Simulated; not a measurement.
# Bi2Se3: response to strain, part 2 of 2

Bi2Se3 is deformed so: equal xx and yy strain of +2 %. What stress and forces result, by LAPW, PAW and all-electron datasets made for the crystal?

DFT PBEsol; a database cell (COD). «Crystal datasets» are all-electron PAW datasets made for this crystal. The steps go on from the part before.

**5. All-electron PAW on datasets made for the crystal**

Contents of input.yaml:

```yaml
crystal:
  lattice:
    - [2.1129292827, 1.2199002901, 9.54533]
    - [-2.1129292827, 1.2199002901, 9.54533]
    - [0.0, -2.4398005804, 9.54533]
  atoms:
    - { symbol: Bi, position: [0.4008, 0.4008, 0.4008] }
    - { symbol: Bi, position: [0.5992, 0.5992, 0.5992] }
    - { symbol: Se, position: [0.0, 0.0, 0.0] }
    - { symbol: Se, position: [0.2117, 0.2117, 0.2117] }
    - { symbol: Se, position: [0.7883, 0.7883, 0.7883] }
kpoints:
  mp_grid: { grid: [6, 6, 6] }
scf:
  occupations: { method: fermi_dirac, width: 0.03 }
hamiltonian:
  xc: pbesol
  pseudopotentials: { kind: all_electron, datasets: crystal }
output:
  forces: true
  stress: true
  eigenvalues: true
  efg: { contact_densities: true }
```

Run with:

```bash
$ dft run input.yaml --threads 2 --pin off --max-ram 8192MiB --backend cpu --events-out ev --progress --plain --runs-dir out
```

Log:

```text
basis.fft_grid_basis auto: the FFT boxes are laid along the combinations [[1, 0, -1], [0, 1, -1], [0, 0, 1]] of the cell's own vectors, 4.226, 4.226 and 9.852 Å long. The dense box has 24×24×50 points. Along the cell's own vectors, as sized, it would have 50×50×50, 4.34 times as many. Of the 12 symmetry operations that the crystal satisfies within crystal.symmetry.tolerance (time reversal apart; of a slab, those that keep its plane) the dense box along the cell's own vectors carries 12, and the one as laid loses 8 of those. basis.fft_grid_basis: typed keeps the cell's own vectors: state it where this run's energies or levels are differenced outside the engine with another run's, or held beside a run that keeps those vectors.
hamiltonian.pseudopotentials.datasets: crystal makes datasets for this crystal and solves the spheres of its atoms anew in each pass: cutoff 240.0 eV, the density's 960.0 eV; for an error of 0.50 meV an atom under PBE, 2.5 meV for the cell; an energy difference from a run of another recipe may be off by several times the error for the cell, under r2SCAN by more, where some 0.1 meV an atom stays at smaller errors; Se in spheres of 1.376 Å, 6 of its electrons in bands; Bi in spheres of 1.376 Å, 15 of its electrons in bands
Bi: output.efg is read without spin–orbit coupling, which moves field gradients at and beside such atoms by some per cent and up to a factor of two; PAW files take it under magnetization.noncollinear and magnetization.spin_orbit
Engine: dft
Pseudopotentials: kind: all_electron
Pseudopotential: Bi, paw, valence charge 15, recommended cutoff 240 eV (normal), Koelling and Harmon's equation, gaussian nucleus
Pseudopotential: Se, paw, valence charge 6, recommended cutoff 240 eV (normal), Koelling and Harmon's equation, gaussian nucleus
Functional definition: PBEsol
  exchange = pbesol_x
  correlation = pbesol_c
Crystal: 5 atoms, lattice volume = 147.622 Å³
Basis set: ecut = 240 eV, 1267 PW (Γ), FFT grids on a1−a3, a2−a3, a3, exchange–correlation on 48×48×100 points (8 copies of the dense FFT grid, shifted against one another)
Bands: 29, of which v1, the nominal top of the filled ones, is band 24 counted from 1 (23 counted from 0)
Symmetry: 12 space group operations
Space group: R-3m (ITA 166), of the structure as read, at distance tolerance 5.3e-5 Å
k-points: 32 of 216
Non-local potential: Bi, projectors of the file, l = 0: 1, l = 1: 1, l = 2: 2
Non-local potential: Se, projectors of the file, l = 0: 1, l = 1: 1
PAW form: soft (Blöchl's): semilocal exchange-correlation on the pseudo side does not see the compensation charge
PAW one-centre angular grid: Bi, 590 points (default); XC on its mesh's 1809 points in the sphere
PAW one-centre angular grid: Se, 110 points (default); XC on its mesh's 1903 points in the sphere
Initial density: superposition of atomic densities (neutral atoms: chi_scale 0, normalization atom)
Initial wavefunctions: pseudopotential atomic-orbital guess
Functional: x = pbesol(κ = 0.804, μ = 0.12345679012345678), c = pbesol(β = 0.046)
iter 1 solved again at ethr=6.84e-3 eV; its pass at ethr=1.00e-1 eV (dr2=3.28e0 eV) is discarded
SCF iter   1: F=—  HF=-1369347.996049 eV  |F-HF|=—  |Δ(HF+E_count)|=         —  Δρ=2.93e-2  dr2=3.36e0  ethr=6.84e-3  ⟨swp⟩=3.2  Hψ=4579  notcnv=0
preconditioner: auto → Resta (q_TF=auto, 2.262 Å⁻¹)  ε∞=4.7  [insulator: Δε(μ)=0.640 eV  Ē_g=8.426 eV  σ=0.030 eV  W_gap=1.00  n_scr=30 (ndim 8)  ℏωp=16.2 eV  f_vac=0.001  D(μ)=0.00/eV (n_scr^D=0)  ε∞_Penn≈4.7]
SCF iter   2: F=—  HF=-1369347.268966 eV  |F-HF|=—  |Δ(HF+E_count)|=   7.27e-1  Δρ=1.17e-2  dr2=3.61e-1  ethr=6.84e-3  ⟨swp⟩=3.0  Hψ=2096  notcnv=0
SCF iter   3: F=—  HF=-1369347.193030 eV  |F-HF|=—  |Δ(HF+E_count)|=   7.59e-2  Δρ=5.64e-3  dr2=6.27e-2  ethr=7.52e-4  ⟨swp⟩=3.3  Hψ=2595  notcnv=0  defer=4
SCF iter   4: F=—  HF=-1369347.184219 eV  |F-HF|=—  |Δ(HF+E_count)|=   8.81e-3  Δρ=2.13e-3  dr2=1.16e-2  ethr=1.31e-4  ⟨swp⟩=3.1  Hψ=1996  notcnv=0  defer=1
iter 5 solved again at ethr=3.99e-7 eV; its pass at ethr=2.41e-5 eV (dr2=1.92e-4 eV) is discarded
SCF iter   5: F=—  HF=-1369347.187932 eV  |F-HF|=—  |Δ(HF+E_count)|=   3.71e-3  Δρ=3.43e-4  dr2=1.96e-4  ethr=3.99e-7  ⟨swp⟩=3.3  Hψ=4346  notcnv=0
SCF iter   6: F=—  HF=-1369347.187951 eV  |F-HF|=—  |Δ(HF+E_count)|=   1.95e-5  Δρ=1.37e-4  dr2=3.73e-5  ethr=3.99e-7  ⟨swp⟩=2.1  Hψ=1703  notcnv=0
SCF iter   7: F=—  HF=-1369347.187977 eV  |F-HF|=—  |Δ(HF+E_count)|=   2.59e-5  Δρ=3.64e-5  dr2=3.00e-6  ethr=7.76e-8  ⟨swp⟩=3.0  Hψ=1914  notcnv=0
SCF iter   8: F=—  HF=-1369347.187979 eV  |F-HF|=—  |Δ(HF+E_count)|=   1.91e-6  Δρ=1.64e-5  dr2=6.04e-7  ethr=6.26e-9  ⟨swp⟩=3.0  Hψ=1990  notcnv=0
SCF iter   9: F=-1369347.187979 eV  HF=-1369347.187979 eV  |F-HF|=2.37e-8  |Δ(HF+E_count)|=   1.96e-7  Δρ=4.04e-6  dr2=3.50e-8  ethr=1.26e-9  ⟨swp⟩=3.0  Hψ=2025  notcnv=0
SCF 1 converged in 9 iterations: F = -1369347.187980 eV  dr2 = 3.50e-8
  Residual-converged pass: ⟨swp⟩=4.3  Hψ=2497  notcnv=0  max |occ|·‖R‖ = 6.5e-6 eV (tolerance 6.7e-6 eV)  dr2=3.60e-8  dr2_onsite=1.45e-8  max |Δocc| = 7.7e-10
SCF converged after 9 iterations
Free energy (F): -1369347.187980 eV
Harris-Foulkes:  -1369347.187980 eV  (|F-HF|=2.37e-8)
Internal energy: -1369347.187766 eV  (E = F + TS)
E sigma→0 (E₀):  -1369347.187873 eV
Entropy (-TS):   -0.000215 eV (-0.043 meV/atom)
Past the cutoff: the bands carry plane waves up to 1.75 times it, of which those up to 1.5 times it add -0.000299 eV an atom, each by itself; the spheres take 0.000520 eV an atom off the energy for waves past 1.75 times it
By the cutoff:   a pressure is off by up to 0.007 GPa (1.2 times the spheres' own share and the shells' term, over an atom's volume, and 0.004 GPa: a bound that held against runs at twice the plane waves)
Past the cutoffs: a stress includes 0.0017 GPa for waves and charges beyond them, in addition to the slope of what the spheres take
In the spheres:  the bands' charges fall short by 1.0e-6 e at most (sound up to 1e-3)
Fermi energy:    10.353761 eV
--- Per-component energies (eV) ---
  The terms above E_closure are by the made datasets' own strengths, without shells solved beside the bands.
--- Forces (eV/Å), atoms counted from 1 ---
  atom   1  Bi     0.00000000     0.00000000    -0.05071991
  atom   2  Bi    -0.00000000    -0.00000000     0.05071991
  atom   3  Se     0.00000000     0.00000000    -0.00000000
  atom   4  Se     0.00000000    -0.00000000     0.16072199
  atom   5  Se    -0.00000000     0.00000000    -0.16072199
  max |Σ_I F_I| component: 4.63e-18 eV/Å
--- Stress (GPa, compression-positive) ---
       -2.897707       0.000000       0.000000
        0.000000      -2.897707      -0.000000
        0.000000      -0.000000      -2.041926
  P = ⅓ Tr σ = -2.6124 GPa (-26.124 kbar)
--- PAW observables at the nuclei: V_zz in 10²¹ V/m², potentials from the cell's mean, atoms counted from 1 ---
  atom   1  Bi V_zz =    -0.124865   η = 0.0000   by run symmetry: allowed
            electrostatic potential = -17824.233178 V   contact ρ = 17871364.009043 e/Å³
  atom   2  Bi V_zz =    -0.124865   η = 0.0000   by run symmetry: allowed
            electrostatic potential = -17824.233178 V   contact ρ = 17871364.009043 e/Å³
  atom   3  Se V_zz =    +6.263805   η = 0.0000   by run symmetry: allowed
            electrostatic potential = -4709.784088 V   contact ρ = 262472.198830 e/Å³
  atom   4  Se V_zz =    -2.025317   η = 0.0000   by run symmetry: allowed
            electrostatic potential = -4709.628533 V   contact ρ = 262479.098260 e/Å³
  atom   5  Se V_zz =    -2.025317   η = 0.0000   by run symmetry: allowed
            electrostatic potential = -4709.628533 V   contact ρ = 262479.098260 e/Å³
--- Band table (eV; the first three rows and the last of 32) ---
  k-point 0: bands = ["-12.6582", "-12.6582", "-12.6564", "-12.6564", "-12.6508", "-12.6486", "-12.6419", "-12.6419", "-12.6391", "-12.6391", "-3.7917", "-3.0748", "-2.2804", "0.8684", "1.5624", "8.2493", "8.3681", "8.5297", "8.5297", "8.5382", "8.5382", "9.1865", "9.1865", "10.2957", "10.4117", "11.6519"]
  k-point 1: bands = ["-12.6616", "-12.6592", "-12.6535", "-12.6518", "-12.6480", "-12.6459", "-12.6438", "-12.6421", "-12.6413", "-12.6389", "-3.5568", "-2.8828", "-2.1536", "0.6896", "1.2783", "7.1599", "7.2626", "7.8304", "7.8845", "8.4688", "9.0520", "9.0972", "9.3338", "9.6938", "11.5821", "12.0468"]
  k-point 2: bands = ["-12.6699", "-12.6662", "-12.6508", "-12.6487", "-12.6466", "-12.6458", "-12.6394", "-12.6373", "-12.6364", "-12.6356", "-2.9008", "-2.4207", "-1.8929", "0.0886", "0.5952", "5.7407", "6.8388", "7.2031", "7.3480", "7.7401", "8.0201", "9.0249", "9.2035", "9.8011", "11.3210", "12.3702"]
  k-point 31: bands = ["-12.6582", "-12.6582", "-12.6564", "-12.6564", "-12.6506", "-12.6488", "-12.6419", "-12.6419", "-12.6391", "-12.6391", "-3.6328", "-3.4103", "-1.9957", "0.4774", "1.8767", "7.9132", "8.4206", "8.4206", "8.7474", "8.7737", "8.7737", "9.0122", "9.0122", "9.8688", "10.8782", "11.9674"]
```

Run time: 7.3 s. Hardware: 2 threads of Arm Neoverse V2, shared host; peak memory 0.58 GiB.

Result: pressure -2.61 GPa; gap on the k mesh 0.12 eV; largest force 0.161 eV/Å; Vzz Bi1 -0.12 (η = 0.00), Se3 6.26 (η = 0.00), Se4 -2.03 (η = 0.00) (10²¹ V/m²).

**6. Side by side**

Stress (GPa, compression positive):

| method | xx | yy | zz | yz | xz | xy |
| --- | --- | --- | --- | --- | --- | --- |
| LAPW | -2.90 | -2.90 | -2.04 | 0.00 | 0.00 | 0.00 |
| PAW | -2.91 | -2.91 | -2.05 | 0.00 | 0.00 | 0.00 |
| crystal datasets | -2.90 | -2.90 | -2.04 | 0.00 | 0.00 | 0.00 |

Forces (eV/Å):

| atom | LAPW x | LAPW y | LAPW z | PAW x | PAW y | PAW z | crystal datasets x | crystal datasets y | crystal datasets z |
| --- | --- | --- | --- | --- | --- | --- | --- | --- | --- |
| Bi1 | 0.000 | 0.000 | -0.050 | 0.000 | 0.000 | -0.050 | 0.000 | 0.000 | -0.051 |
| Bi2 | 0.000 | 0.000 | 0.050 | 0.000 | 0.000 | 0.050 | 0.000 | 0.000 | 0.051 |
| Se3 | 0.000 | 0.000 | 0.000 | 0.000 | 0.000 | 0.000 | 0.000 | 0.000 | 0.000 |
| Se4 | 0.000 | 0.000 | 0.161 | 0.000 | 0.000 | 0.162 | 0.000 | 0.000 | 0.161 |
| Se5 | 0.000 | 0.000 | -0.161 | 0.000 | 0.000 | -0.162 | 0.000 | 0.000 | -0.161 |

```
          method  pressure (GPa)  gap on the k mesh (eV)  largest force (eV/Å)  Vzz Bi1 (10²¹ V/m²)  Vzz Se3 (10²¹ V/m²)  Vzz Se4 (10²¹ V/m²)  SCF cycles, all passes
            LAPW           -2.61                    0.12                 0.161                    –                    –                    –                      10
             PAW           -2.62                    0.12                 0.162                -0.15                 6.20                -1.98                       8
crystal datasets           -2.61                    0.12                 0.161                -0.12                 6.26                -2.03                       9
```

**7. Outcome**

This closing draws on all 2 parts.

```
                                 quantity                                              value
                                 pressure  LAPW -2.61, PAW -2.62, crystal datasets -2.61 GPa
largest shear or deviatoric stress (LAPW)                                           0.57 GPa
```

**Reading.** The largest part of the stress beyond the pressure is 0.57 GPa in size, in the zz component; the atoms are carried along and not relaxed. No run of the undeformed cell stands beside it, so the pressure holds what the given cell had before the change. PAW: stress within 0.01 GPa of LAPW, forces within 1 meV/Å. Crystal datasets: stress within 0.01 GPa of LAPW, forces within 1 meV/Å. Spin-orbit coupling is left out, though the cell holds Bi; in elements this heavy it can shift bands and gaps by tenths of an eV.
